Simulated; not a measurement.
# LaGa2: stress in a strained cell

Aim: deform LaGa2 (equal xx and yy strain of -2 %) and compute stress, forces and field gradients with LAPW, PAW and all-electron datasets made for the crystal.

Computed with an electronic-structure code (DFT PBEsol, scalar-relativistic, unless a step's input says otherwise).

## (1) The system as given

The structure is hexagonal, space group P6/mmm (No. 191). The conventional cell has a = 4.309 Å, b = 4.309 Å, c = 4.425 Å, α = 90.00°, β = 90.00°, γ = 120.00°. La (site symmetry 6/mmm) has 12 Ga at 3.33 Å in its first shell of neighbours. Ga (site symmetry -6m2) is surrounded by 3 Ga at 2.49 Å.

Structure file:

```cif
data_structure
_symmetry_space_group_name_H-M 'P 1'
_symmetry_Int_Tables_number 1
_cell_length_a 4.3092
_cell_length_b 4.3092
_cell_length_c 4.4251
_cell_angle_alpha 90.000
_cell_angle_beta 90.000
_cell_angle_gamma 120.000
_cell_volume 71.16
loop_
_atom_site_label
_atom_site_type_symbol
_atom_site_fract_x
_atom_site_fract_y
_atom_site_fract_z
_atom_site_occupancy
La1 La 0.00000 0.00000 0.00000 1
Ga1 Ga 0.66667 0.33333 0.50000 1
Ga2 Ga 0.33333 0.66667 0.50000 1
```

Atoms are numbered in the order of the input: La1, Ga2, Ga3.

## (2) After the deformation

Space group P6/mmm before, P6/mmm after.

## (3) All-electron LAPW

input.yaml reads:

```yaml
crystal:
  lattice:
    - [4.2230174131, 0.0, 0.0]
    - [-2.1115087066, 3.6572403603, 0.0]
    - [0.0, 0.0, 4.4251]
  atoms:
    - { symbol: La, position: [0.0, 0.0, 0.0] }
    - { symbol: Ga, position: [0.6666666667, 0.3333333333, 0.5] }
    - { symbol: Ga, position: [0.3333333333, 0.6666666667, 0.5] }
kpoints:
  mp_grid: { grid: [11, 11, 9] }
  band_path:
    path:
      - [0.0, 0.0, 0.0]
      - [0.5, 0.0, 0.0]
      - [0.3333333333, 0.3333333333, 0.0]
      - [0.0, 0.0, 0.0]
      - [0.0, 0.0, 0.5]
      - [0.5, 0.0, 0.5]
      - [0.3333333333, 0.3333333333, 0.5]
      - [0.0, 0.0, 0.5]
      - [0.5, 0.0, 0.5]
    npoints: 5
scf:
  occupations: { method: fermi_dirac, width: 0.05 }
hamiltonian:
  xc: pbesol
  pseudopotentials: { kind: all_electron, lapw: { basis_error: 0.0005 } }
output:
  forces: true
  stress: true
  eigenvalues: true
```

Command:

```
$ dft run input.yaml --threads 1 --pin off --max-ram 4096MiB --backend cpu --events-out ev --progress --plain --runs-dir out
```

What it wrote, shortened:

```text
LAPW: plane waves up to 9.597 Å⁻¹, error target 5.0e-4 eV per atom; small_component_spin mean_spin; Ga in spheres of 1.219 Å, 21 of its electrons in bands, Dirac shells []; La in spheres of 1.219 Å, 29 of its electrons in bands, Dirac shells []
[...]
Pseudopotentials: kind: all_electron
Pseudopotential: La, LAPW, valence charge 29, Koelling and Harmon's equation, gaussian nucleus
Pseudopotential: Ga, LAPW, valence charge 21, Koelling and Harmon's equation, gaussian nucleus
Functional definition: PBEsol
[...]
Crystal: 3 atoms, lattice volume = 68.344 Å³
Basis set: ecut = 350.9256232751233 eV, 1033 PW (Γ), exchange–correlation at level 2
Bands: 43, of which v1, the nominal top of the filled ones, is band 36 counted from 1 (35 counted from 0)
Symmetry: 24 space group operations
Space group: P6/mmm (ITA 191), of the structure as read, at distance tolerance 4.1e-5 Å
k-points: 80 of 1089
[...]
SCF iter   1: F=—  HF=-336741.836303 eV  |F-HF|=—  |Δ(HF+E_count)|=         —  Δρ=1.56e-2  dr2=1.42e-1  ethr=1.99e-4  ⟨swp⟩=2.9  Hψ=22790  notcnv=0
[...]
SCF iter   9: F=-336741.655663 eV  HF=-336741.655663 eV  |F-HF|=2.71e-8  |Δ(HF+E_count)|=   1.78e-7  Δρ=5.54e-6  dr2=5.29e-8  ethr=5.27e-10  ⟨swp⟩=3.0  Hψ=10204  notcnv=0
[...]
NSCF: frozen V_eff on 41 k-points
SCF converged after 9 iterations
Free energy (F): -336741.655663 eV
[...]
E sigma→0 (E₀):  -336741.648757 eV
Entropy (-TS):   -0.013812 eV (-4.604 meV/atom)
Fermi energy:    13.630622 eV
[...]
--- Forces (eV/Å), atoms counted from 1 ---
  atom   1  La     0.00000000     0.00000000     0.00000000
  atom   2  Ga    -0.00000000    -0.00000000     0.00000000
  atom   3  Ga     0.00000000     0.00000000     0.00000000
[...]
--- Stress (GPa, compression-positive) ---
        2.196436      -0.000000       0.000000
       -0.000000       2.196436       0.000000
        0.000000       0.000000      -0.172967
  P = ⅓ Tr σ = 1.4066 GPa (14.066 kbar)
--- Band table (eV; the first three rows and the last of 80) ---
[...]
```

Run time: 1.9 min. Hardware: 1 thread of Arm Neoverse V1, shared host; peak memory 0.78 GiB.

In short: pressure 1.41 GPa; no gap.

## (4) Frozen-core PAW

input.yaml reads:

```yaml
crystal:
  lattice:
    - [4.2230174131, 0.0, 0.0]
    - [-2.1115087066, 3.6572403603, 0.0]
    - [0.0, 0.0, 4.4251]
  atoms:
    - { symbol: La, position: [0.0, 0.0, 0.0] }
    - { symbol: Ga, position: [0.6666666667, 0.3333333333, 0.5] }
    - { symbol: Ga, position: [0.3333333333, 0.6666666667, 0.5] }
kpoints:
  mp_grid: { grid: [11, 11, 9] }
scf:
  occupations: { method: fermi_dirac, width: 0.05 }
hamiltonian:
  xc: pbesol
  pseudopotentials: { kind: paw }
output:
  forces: true
  stress: true
  eigenvalues: true
  efg: { contact_densities: true }
  write_density: true
  write_potential: true
  elf: true
  volumetric_format: npy
```

Command:

```
$ dft run input.yaml --threads 1 --pin off --max-ram 4096MiB --backend cpu --events-out ev --progress --plain --runs-dir out
```

What it wrote, shortened:

```text
La: output.efg is read without spin–orbit coupling, which moves field gradients at and beside such atoms by some per cent and up to a factor of two; PAW files take it under magnetization.noncollinear and magnetization.spin_orbit
[...]
Pseudopotentials: kind: paw
Pseudopotential: La, paw, valence charge 11, recommended cutoff 420 eV (normal)
Pseudopotential: Ga, paw, valence charge 13, recommended cutoff 420 eV (normal)
[... 1 set-up line as earlier in the session ...]
[...]
Crystal: 3 atoms, lattice volume = 68.344 Å³
Basis set: ecut = 420 eV, 1317 PW (Γ), exchange–correlation on 60×60×60 points (8 copies of the dense FFT grid, shifted against one another)
Bands: 23, of which v1, the nominal top of the filled ones, is band 19 counted from 1 (18 counted from 0)
[... 2 set-up lines as earlier in the session ...]
k-points: 80 of 1089
[...]
  atom   2  Ga    -0.00000000     0.00000000     0.00000000
  atom   3  Ga     0.00000000     0.00000000     0.00000000
[...]
--- Stress (GPa, compression-positive) ---
        2.160659       0.000000       0.000000
        0.000000       2.160659       0.000000
        0.000000       0.000000      -0.214155
  P = ⅓ Tr σ = 1.3691 GPa (13.691 kbar)
--- PAW observables at the nuclei: V_zz in 10²¹ V/m², potentials from the cell's mean, atoms counted from 1 ---
  atom   1  La V_zz =    +4.096716   η = 0.0000   by run symmetry: allowed
            electrostatic potential = -9876.205962 V   contact ρ = 2244023.491955 e/Å³
  atom   2  Ga V_zz =    +0.423323   η = 0.0000   by run symmetry: allowed
            electrostatic potential = -4135.517759 V   contact ρ = 187053.667083 e/Å³
  atom   3  Ga V_zz =    +0.423323   η = 0.0000   by run symmetry: allowed
            electrostatic potential = -4135.517759 V   contact ρ = 187053.667083 e/Å³
--- Band table (eV; the first three rows and the last of 80) ---
[... band rows left out ...]
[...]
```

Run time: 14 s. Hardware: 1 thread of Arm Neoverse V1, shared host; peak memory 0.49 GiB.

Read from it: pressure 1.37 GPa; no gap; Vzz La1 4.10 (η = 0.00), Ga2 0.42 (η = 0.00) (10²¹ V/m²).

Density in a lattice plane of the grid's cell (edges 4.22 and 4.22 Å, at 0.500 of the third edge), which holds Ga.

Ten even steps from ' ' (0.06 e/Å³) to '@' (37.81 e/Å³):
```
                                                
                                                
                                                
                  ....                          
              ..--==--..                        
            ::++%%%%==..                        
          ..==%%@@##::                          
          ..--++++::                            
            ......                              
                                                
                                ......          
                              ::++++--..        
                            ::##@@%%==..        
                          ..==%%%%++::          
                          ..--==--..            
                            ....                
                                                
                                                
                                                
                                                
```
Columns run along the first of these edges and rows up along the second, over one cell in 24 and 20 even steps from the bottom left corner. Atoms in the plane (fractional): Ga at (0.67, 0.33), Ga at (0.33, 0.67).

ELF in the same plane.

Ten even steps from '0' (0.03) to '9' (0.53):
```
123456888877778887653221
234567766555556677653322
345666554433455566654333
567665432112345567655445
787654210001245678766666
887542112101355788877778
986531012102457998766678
986421000024579876555568
986431001245798655445568
986543233568986533234568
986554455689754210013468
986555567897542000012468
987666789975420121013568
887777888755310121124578
766666787654210001245678
554455676554321123456676
333345666555433445566654
222335677665555566776543
112235678887777888865432
112346789999999998764321
```
Columns run along the first of these edges and rows up along the second, over one cell in 24 and 20 even steps from the bottom left corner. Atoms in the plane (fractional): Ga at (0.67, 0.33), Ga at (0.33, 0.67).

Both are smooth fields of the valence electrons: close to the nuclei they are not physical.

Outside the cores ELF peaks at 0.58 between the atoms, 1.4 Å from Ga; 0.54 beside Ga, off the lines to its neighbours, 1.5 Å from Ga.

## (5) Datasets made for this crystal

Changes to input.yaml since step 4:

```diff
@@ -15,3 +15,3 @@
   xc: pbesol
-  pseudopotentials: { kind: paw }
+  pseudopotentials: { kind: all_electron, datasets: crystal }
 output:
@@ -21,5 +21 @@
   efg: { contact_densities: true }
-  write_density: true
-  write_potential: true
-  elf: true
-  volumetric_format: npy
```

Command:

```
$ dft run input.yaml --threads 1 --pin off --max-ram 4096MiB --backend cpu --events-out ev --progress --plain --runs-dir out
```

What it wrote, shortened:

```text
[...]
La: output.efg is read without spin–orbit coupling, which moves field gradients at and beside such atoms by some per cent and up to a factor of two; PAW files take it under magnetization.noncollinear and magnetization.spin_orbit
[...]
[... 1 set-up line as earlier in the session ...]
Pseudopotential: La, paw, valence charge 11, recommended cutoff 300 eV (normal), Koelling and Harmon's equation, gaussian nucleus
Pseudopotential: Ga, paw, valence charge 13, recommended cutoff 300 eV (normal), Koelling and Harmon's equation, gaussian nucleus
[... 1 set-up line as earlier in the session ...]
[...]
Crystal: 3 atoms, lattice volume = 68.344 Å³
Basis set: ecut = 300 eV, 787 PW (Γ), exchange–correlation on 48×48×50 points (8 copies of the dense FFT grid, shifted against one another)
Bands: 23, of which v1, the nominal top of the filled ones, is band 19 counted from 1 (18 counted from 0)
[...]
        2.197616      -0.000000       0.000000
       -0.000000       2.197616       0.000000
        0.000000       0.000000      -0.175038
  P = ⅓ Tr σ = 1.4067 GPa (14.067 kbar)
--- PAW observables at the nuclei: V_zz in 10²¹ V/m², potentials from the cell's mean, atoms counted from 1 ---
  atom   1  La V_zz =    +4.116486   η = 0.0000   by run symmetry: allowed
            electrostatic potential = -9874.105078 V   contact ρ = 2243571.890511 e/Å³
  atom   2  Ga V_zz =    +0.430494   η = 0.0000   by run symmetry: allowed
            electrostatic potential = -4133.921530 V   contact ρ = 187121.686535 e/Å³
  atom   3  Ga V_zz =    +0.430494   η = 0.0000   by run symmetry: allowed
            electrostatic potential = -4133.921530 V   contact ρ = 187121.686535 e/Å³
--- Band table (eV; the first three rows and the last of 80) ---
  k-point 0: bands = ["-18.6675", "-2.4158", "-2.1904", "-2.1904", "-0.8288", "-0.7477", "-0.7477", "-0.7076", "-0.7076", "-0.5282", "-0.5282", "-0.4442", "-0.4442", "-0.3932", "4.4833", "13.0815", "13.0815", "13.3141", "13.5552", "14.3649"]
[...]
```

Run time: 28 s. Hardware: 1 thread of Arm Neoverse V1, shared host; peak memory 0.71 GiB.

Result: pressure 1.41 GPa; no gap; Vzz La1 4.12 (η = 0.00), Ga2 0.43 (η = 0.00) (10²¹ V/m²).

## (6) Stress and forces compared

Stress (GPa, compression positive):

```tsv
method	xx	yy	zz	yz	xz	xy
LAPW	2.20	2.20	-0.17	0.00	0.00	0.00
PAW	2.16	2.16	-0.21	0.00	0.00	0.00
crystal datasets	2.20	2.20	-0.18	0.00	0.00	0.00
```

```
          method  pressure (GPa)  Vzz La1 (10²¹ V/m²)  Vzz Ga2 (10²¹ V/m²)  SCF cycles, by the record's count
            LAPW            1.41                    –                    –                                  9
             PAW            1.37                 4.10                 0.42                                  7
crystal datasets            1.41                 4.12                 0.43                                  8
```

## (7) Outcome

| quantity | value |
| --- | --- |
| pressure | LAPW 1.41, PAW 1.37, crystal datasets 1.41 GPa |
| largest shear or deviatoric stress (LAPW) | 1.58 GPa |

In words: The largest part of the stress beyond the pressure is 1.58 GPa in size, in the zz component; the atoms are carried along and not relaxed. No run of the undeformed cell stands beside it, so pressure and stress hold what the given cell had before the change, as far as its symmetry allows. PAW: stress within 0.05 GPa of LAPW. Crystal datasets: stress within 0.01 GPa of LAPW. Spin-orbit coupling is left out, though the cell holds La; in elements this heavy it can shift bands and gaps by tenths of an eV.
